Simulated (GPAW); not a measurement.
# LiRh (P-6m2) in GPAW: elastic constants with rSCAN

Aim: the elastic constants of LiRh with rSCAN.

Everything below comes from runs of GPAW 26.7.0. Logs are shortened: lines on timing, memory, paths and dates and some standing lists are left out, and cuts for length are marked. The log counts tension as positive stress, the text compression.

## 1. The structure

The structure is hexagonal, space group P-6m2 (No. 187). The conventional cell has a = 2.652 Å, b = 2.652 Å, c = 4.327 Å, α = 90.00°, β = 90.00°, γ = 120.00°. Around Rh (site symmetry -6m2) lie 6 Li at 2.65 Å and 6 Rh at 2.65 Å. Li (site symmetry -6m2) is surrounded by 6 Rh at 2.65 Å and 6 Li at 2.65 Å.

The cell comes from a database or a generator and needn't be the stable form of this composition.

## 2. Elastic constants, rSCAN, 13.18 Å³/atom

Input file run.py:

```python
import json
import numpy as np
import spglib
from ase import Atoms
from ase.constraints import FixSymmetry
from ase.filters import FrechetCellFilter
from ase.io import write
from ase.optimize import BFGS
from ase.stress import full_3x3_to_voigt_6_stress, voigt_6_to_full_3x3_strain, voigt_6_to_full_3x3_stress
from ase.units import GPa
from gpaw import GPAW, PW

atoms = Atoms(['Rh', 'Li'],
              cell=[[2.6523004602, 0.0, 0.0],
                    [-1.3261502301, 2.296959577, 0.0],
                    [0.0, 0.0, 4.32660441]],
              scaled_positions=[[0.6666666667, 0.3333333333, 0.0],
                                [0.0, 0.0, 0.5]],
              pbc=True)

calc = GPAW(mode=PW(800),
            xc='MGGA_X_RSCAN+MGGA_C_RSCAN',
            kpts={'size': (8, 8, 5), 'gamma': True},
            occupations={'name': 'fermi-dirac', 'width': 0.05},
            nbands=18,
            convergence={'density': 1e-06, 'eigenstates': 1e-09},
            maxiter=150,
            txt='gpaw.txt')
atoms.calc = calc
atoms.set_constraint(FixSymmetry(atoms))
BFGS(FrechetCellFilter(atoms), trajectory='relax.traj', logfile='-').run(fmax=0.005, steps=40)
atoms.set_constraint()
energy = atoms.get_potential_energy()
forces = atoms.get_forces()
stress = atoms.get_stress()
calc.write('gs.gpw')
write('result.traj', atoms)
print('Cell:', atoms.cell.cellpar().round(4))
print(atoms.get_scaled_positions().round(5))

gpts = tuple(int(n) for n in calc.get_number_of_grid_points())
cell = atoms.cell[:].T
dataset = spglib.get_symmetry((atoms.cell[:], atoms.get_scaled_positions(), atoms.numbers), symprec=1e-4)
rotations = [cell @ w @ np.linalg.inv(cell) for w in dataset['rotations']]
strains, clamped, relaxed = [], [], []
for v in [0, 2, 3]:
    for e in (-0.005, 0.005):
        voigt = np.zeros(6)
        voigt[v] = e
        F = voigt_6_to_full_3x3_strain(voigt)
        a = atoms.copy()
        a.set_cell(atoms.cell[:] @ F, scale_atoms=True)
        c = GPAW(mode=PW(800),
                 xc='MGGA_X_RSCAN+MGGA_C_RSCAN',
                 kpts={'size': (8, 8, 5), 'gamma': True},
                 occupations={'name': 'fermi-dirac', 'width': 0.05},
                 nbands=18,
                 convergence={'density': 1e-06, 'eigenstates': 1e-09},
                 maxiter=150,
                 gpts=gpts,
                 txt=f'strain-{v}{e:+.3f}.txt')
        a.calc = c
        s0 = s1 = a.get_stress() - stress
        BFGS(a, logfile=None).run(fmax=0.003, steps=25)
        s1 = a.get_stress() - stress
        print(v, e, 'clamped', (s0 / GPa).round(3), 'relaxed', (s1 / GPa).round(3), flush=True)
        for R in rotations:  # images under the point group
            eps = R @ (F - np.eye(3)) @ R.T
            strains.append(full_3x3_to_voigt_6_stress(eps) * [1, 1, 1, 2, 2, 2])
            for s, rows in ((s0, clamped), (s1, relaxed)):
                rows.append(full_3x3_to_voigt_6_stress(R @ voigt_6_to_full_3x3_stress(s) @ R.T))

C0, C = (np.linalg.lstsq(np.array(strains), np.array(s), rcond=None)[0].T / GPa for s in (clamped, relaxed))
print('Clamped-ion Cij (GPa):')
print(C0.round(1))
print('Relaxed-ion Cij (GPa):')
print(C.round(1))
json.dump({'clamped': C0.tolist(), 'relaxed': C.tolist()}, open('elastic.json', 'w'))
```

Potentials or basis: GPAW PAW data sets (gpaw-data 1.2.1), pw.

Run with:

```console
OMP_NUM_THREADS=1 python run.py
```

gpaw.txt:

```text
__  _  _
 | _ |_)|_||  |
 |__||  | ||/\| - 26.7.0

Input parameters:
  mode=PW(ecut=800.0),
  convergence={'density': 1e-06, 'eigenstates': 1e-09},
  kpts=MonkhorstPack(size=(8, 8, 5), gamma=True),
  maxiter=150,
  nbands=18,
  occupations=Occupations(name='fermi-dirac', width=0.05),
  xc=XC(name='MGGA_X_RSCAN+MGGA_C_RSCAN')

Diagonalizing LCAO Hamiltonian
Converting LCAO to pw mode

       Li

           Rh

Atoms  # Å, Bohr magnetons
|   | symbol |        x |         y |        z |    initial magnetic moments |
|---|--------|----------|-----------|----------|-----------------------------|
| 0 |     Rh | 1.326150 |  0.765653 | 0.000000 | ( 0.0000,  0.0000,  0.0000) |
| 1 |     Li | 0.000000 | -0.000000 | 2.163302 | ( 0.0000,  0.0000,  0.0000) |

Unit cell  # Å
| periodic |         x |        y |        z |  lengths |     angles |
|----------|-----------|----------|----------|----------|------------|
|      yes |  2.652300 | 0.000000 | 0.000000 | 2.652300 |  90.000000 |
|      yes | -1.326150 | 2.296960 | 0.000000 | 2.652300 |  90.000000 |
|      yes |  0.000000 | 0.000000 | 4.326604 | 4.326604 | 120.000000 |

Number of symmetries: 12
Symmetry operations  # r_c * U_cc + t_c -> r_c
|    | kind |            matrix            |
|----|------|------------------------------|
|  0 |  σ   |  1, 1, 0,  0,-1, 0,  0, 0, 1 |
|  1 |  C2  |  1, 1, 0,  0,-1, 0,  0, 0,-1 |
|  2 |  E   |  1, 0, 0,  0, 1, 0,  0, 0, 1 |
|  3 |  σ   |  1, 0, 0,  0, 1, 0,  0, 0,-1 |
|  4 |  C3  |  0, 1, 0, -1,-1, 0,  0, 0, 1 |
|  5 |  S3  |  0, 1, 0, -1,-1, 0,  0, 0,-1 |
|  6 |  σ   |  0,-1, 0, -1, 0, 0,  0, 0, 1 |
|  7 |  C2  |  0,-1, 0, -1, 0, 0,  0, 0,-1 |
|  8 |  σ   | -1, 0, 0,  1, 1, 0,  0, 0, 1 |
|  9 |  C2  | -1, 0, 0,  1, 1, 0,  0, 0,-1 |
| 10 |  C3  | -1,-1, 0,  1, 0, 0,  0, 0, 1 |
| 11 |  S3  | -1,-1, 0,  1, 0, 0,  0, 0,-1 |
[... 173 lines left out ...]
|          5 |         4.174 |     2.000 |
|          6 |         4.174 |     2.000 |
|          7 |         6.506 |     0.002 |
|          8 |         6.506 |     0.002 |
|          9 |         7.070 |     0.000 |
|         10 |        14.437 |     0.000 |
|         11 |        25.144 |     0.000 |
|         12 |        25.974 |     0.000 |
|         13 |        25.974 |     0.000 |
|         14 |        28.971 |     0.000 |
|        ... |               |           |
|         17 |        31.749 |     0.000 |

No gap
No difference between direct/indirect transitions

Stress tensor  # eV/Ang^3
|         x |         y |         z |
|-----------|-----------|-----------|
| -0.002754 |  0.000000 |  0.000000 |
|  0.000000 | -0.002754 |  0.000000 |
|  0.000000 |  0.000000 | -0.002211 |

Forces  # eV/Ang
|       x |        y |       z |
|---------|----------|---------|
| 0.00000 | -0.00000 | 0.00000 |  # Rh   0
| 0.00000 | -0.00000 | 0.00000 |  # Li   1

Interpolating wave functions to new cell

       Li

           Rh

Atoms  # Å, Bohr magnetons
|   | symbol |        x |         y |        z |    initial magnetic moments |
|---|--------|----------|-----------|----------|-----------------------------|
| 0 |     Rh | 1.326494 |  0.765852 | 0.000000 | ( 0.0000,  0.0000,  0.0000) |
| 1 |     Li | 0.000000 | -0.000000 | 2.163752 | ( 0.0000,  0.0000,  0.0000) |

Unit cell  # Å
| periodic |         x |        y |        z |  lengths |     angles |
|----------|-----------|----------|----------|----------|------------|
|      yes |  2.652988 | 0.000000 | 0.000000 | 2.652988 |  90.000000 |
|      yes | -1.326494 | 2.297555 | 0.000000 | 2.652988 |  90.000000 |
|      yes |  0.000000 | 0.000000 | 4.327505 | 4.327505 | 120.000000 |

Number of symmetries: 12
Symmetry operations  # r_c * U_cc + t_c -> r_c
|    | kind |            matrix            |
|----|------|------------------------------|
|  0 |  σ   |  1, 1, 0,  0,-1, 0,  0, 0, 1 |
|  1 |  C2  |  1, 1, 0,  0,-1, 0,  0, 0,-1 |
|  2 |  E   |  1, 0, 0,  0, 1, 0,  0, 0, 1 |
|  3 |  σ   |  1, 0, 0,  0, 1, 0,  0, 0,-1 |
|  4 |  C3  |  0, 1, 0, -1,-1, 0,  0, 0, 1 |
|  5 |  S3  |  0, 1, 0, -1,-1, 0,  0, 0,-1 |
|  6 |  σ   |  0,-1, 0, -1, 0, 0,  0, 0, 1 |
|  7 |  C2  |  0,-1, 0, -1, 0, 0,  0, 0,-1 |
|  8 |  σ   | -1, 0, 0,  1, 1, 0,  0, 0, 1 |
|  9 |  C2  | -1, 0, 0,  1, 1, 0,  0, 0,-1 |
| 10 |  C3  | -1,-1, 0,  1, 0, 0,  0, 0, 1 |
| 11 |  S3  | -1,-1, 0,  1, 0, 0,  0, 0,-1 |
[... 177 lines left out ...]
|          5 |         4.168 |     2.000 |
|          6 |         4.168 |     2.000 |
|          7 |         6.497 |     0.002 |
|          8 |         6.497 |     0.002 |
|          9 |         7.063 |     0.000 |
|         10 |        14.424 |     0.000 |
|         11 |        25.133 |     0.000 |
|         12 |        25.957 |     0.000 |
|         13 |        25.957 |     0.000 |
|         14 |        28.958 |     0.000 |
|        ... |               |           |
|         17 |        31.720 |     0.000 |

No gap
No difference between direct/indirect transitions

Stress tensor  # eV/Ang^3
|         x |         y |         z |
|-----------|-----------|-----------|
| -0.002069 |  0.000000 |  0.000000 |
|  0.000000 | -0.002069 |  0.000000 |
|  0.000000 |  0.000000 | -0.001866 |

Forces  # eV/Ang
|       x |        y |       z |
|---------|----------|---------|
| 0.00000 |  0.00000 | 0.00000 |  # Rh   0
| 0.00000 | -0.00000 | 0.00000 |  # Li   1

Interpolating wave functions to new cell

       Li

           Rh

Atoms  # Å, Bohr magnetons
|   | symbol |        x |         y |         z |    initial magnetic moments |
|---|--------|----------|-----------|-----------|-----------------------------|
| 0 |     Rh | 1.327652 |  0.766520 | -0.000000 | ( 0.0000,  0.0000,  0.0000) |
| 1 |     Li | 0.000000 | -0.000000 |  2.165454 | ( 0.0000,  0.0000,  0.0000) |
[... 201 lines left out ...]
|          5 |         4.149 |     2.000 |
|          6 |         4.149 |     2.000 |
|          7 |         6.468 |     0.002 |
|          8 |         6.468 |     0.002 |
|          9 |         7.039 |     0.000 |
|         10 |        14.378 |     0.000 |
|         11 |        25.095 |     0.000 |
|         12 |        25.901 |     0.000 |
|         13 |        25.901 |     0.000 |
|         14 |        28.910 |     0.000 |
|        ... |               |           |
|         17 |        31.701 |     0.000 |

No gap
No difference between direct/indirect transitions

Stress tensor  # eV/Ang^3
|        x |        y |         z |
|----------|----------|-----------|
| 0.000241 | 0.000000 |  0.000000 |
| 0.000000 | 0.000241 |  0.000000 |
| 0.000000 | 0.000000 | -0.000634 |

Forces  # eV/Ang
|        x |       y |       z |
|----------|---------|---------|
|  0.00000 | 0.00000 | 0.00000 |  # Rh   0
| -0.00000 | 0.00000 | 0.00000 |  # Li   1

Interpolating wave functions to new cell

       Li

           Rh

Atoms  # Å, Bohr magnetons
|   | symbol |        x |         y |         z |    initial magnetic moments |
|---|--------|----------|-----------|-----------|-----------------------------|
| 0 |     Rh | 1.327646 |  0.766517 | -0.000000 | ( 0.0000,  0.0000,  0.0000) |
| 1 |     Li | 0.000000 | -0.000000 |  2.165622 | ( 0.0000,  0.0000,  0.0000) |
[... 154 lines left out ...]
SCF iterations
|iter     | |      energy | eigst |  dens |
|---------|-|-------------|-------|-------|
|iter:   1| |  -46.268954 | -0.60 |       |
|iter:   2| |  -38.380475 | -2.05 | -2.02 |
|iter:   3| |  -38.381847 | -4.55 | -2.58 |
|iter:   4| |  -38.381716c| -5.91 | -2.82 |
|iter:   5| |  -38.381623c| -6.11 | -3.01 |
|iter:   6| |  -38.381615c| -7.25 | -3.37 |
|iter:   7| |  -38.381611c| -8.24 | -3.46 |
|iter:   8| |  -38.381609c| -8.72 | -3.51 |
|iter:   9| |  -38.381599c| -7.54 | -3.55 |
|iter:  10| |  -38.381605c| -8.12 | -3.75 |
|iter:  11| |  -38.381591c| -7.15 | -3.64 |
|iter:  12| |  -38.381592c| -7.50 | -4.03 |
|iter:  13| |  -38.381593c| -8.62 | -4.44 |
|iter:  14| |  -38.381592c| -8.55 | -4.77 |
|iter:  15| |  -38.381592c| -9.27c| -6.05c|

Converged in 15 steps
Energy contributions relative to reference atoms: (reference = -130337.434820)

Energy contributions:
  Kinetic:           2.503405
  Coulomb:          -3.295414
  Zero:             -0.139233
  External:          0.000000
  Xc:              -37.443708
  Entropy:          -0.013284
  Spinorbit:         0.000000
  ----------------------------
  Free energy:     -38.388234
  Extrapolated:    -38.381592
[... 12 lines left out ...]
|          5 |         4.148 |     2.000 |
|          6 |         4.148 |     2.000 |
|          7 |         6.468 |     0.002 |
|          8 |         6.468 |     0.002 |
|          9 |         7.038 |     0.000 |
|         10 |        14.376 |     0.000 |
|         11 |        25.095 |     0.000 |
|         12 |        25.900 |     0.000 |
|         13 |        25.900 |     0.000 |
|         14 |        28.906 |     0.000 |
|        ... |               |           |
|         17 |        31.700 |     0.000 |

No gap
No difference between direct/indirect transitions

Stress tensor  # eV/Ang^3
|         x |        y |         z |
|-----------|----------|-----------|
|  0.000256 | 0.000000 |  0.000000 |
| -0.000000 | 0.000256 |  0.000000 |
|  0.000000 | 0.000000 | -0.000564 |

Forces  # eV/Ang
|        x |       y |       z |
|----------|---------|---------|
| -0.00000 | 0.00000 | 0.00000 |  # Rh   0
| -0.00000 | 0.00000 | 0.00000 |  # Li   1

Interpolating wave functions to new cell

       Li

           Rh

Atoms  # Å, Bohr magnetons
|   | symbol |        x |         y |         z |    initial magnetic moments |
|---|--------|----------|-----------|-----------|-----------------------------|
| 0 |     Rh | 1.327424 |  0.766388 | -0.000000 | ( 0.0000,  0.0000,  0.0000) |
| 1 |     Li | 0.000000 | -0.000000 |  2.167197 | ( 0.0000,  0.0000,  0.0000) |
[... 198 lines left out ...]
|          5 |         4.145 |     2.000 |
|          6 |         4.145 |     2.000 |
|          7 |         6.466 |     0.002 |
|          8 |         6.466 |     0.002 |
|          9 |         7.026 |     0.000 |
|         10 |        14.356 |     0.000 |
|         11 |        25.096 |     0.000 |
|         12 |        25.905 |     0.000 |
|         13 |        25.905 |     0.000 |
|         14 |        28.873 |     0.000 |
|        ... |               |           |
|         17 |        31.693 |     0.000 |

No gap
No difference between direct/indirect transitions

Stress tensor  # eV/Ang^3
|         x |         y |        z |
|-----------|-----------|----------|
|  0.000061 | -0.000000 | 0.000000 |
| -0.000000 |  0.000061 | 0.000000 |
|  0.000000 |  0.000000 | 0.000016 |

Forces  # eV/Ang
|       x |       y |       z |
|---------|---------|---------|
| 0.00000 | 0.00000 | 0.00000 |  # Rh   0
| 0.00000 | 0.00000 | 0.00000 |  # Li   1

# Writing to gs.gpw (mode='')
```

Wall time 23 min (1 thread of Arm Neoverse V1, shared host); peak memory 1.1 GiB.

Results:

| Item | Value |
| --- | --- |
| Free energy | -38.3882 eV |
| Relaxed volume | 13.23 Å³/atom |
| Relaxed cell | a = 2.655 Å, b = 2.655 Å, c = 4.334 Å, α = 90.00°, β = 90.00°, γ = 120.00° |
| Space group after relaxing (to 0.05 Å) | P-6m2 (No. 187) |
| Pressure after relaxing | 0.0 GPa |
| Band gap on the k mesh | none (metal or under the smearing width) |
| Voigt bulk modulus | 121 GPa |
| Bulk modulus (Hill) | 114 GPa |
| Shear modulus (Hill) | 45 GPa |
| Young's modulus | 120 GPa |
| Poisson's ratio (from the elastic constants) | 0.32 |

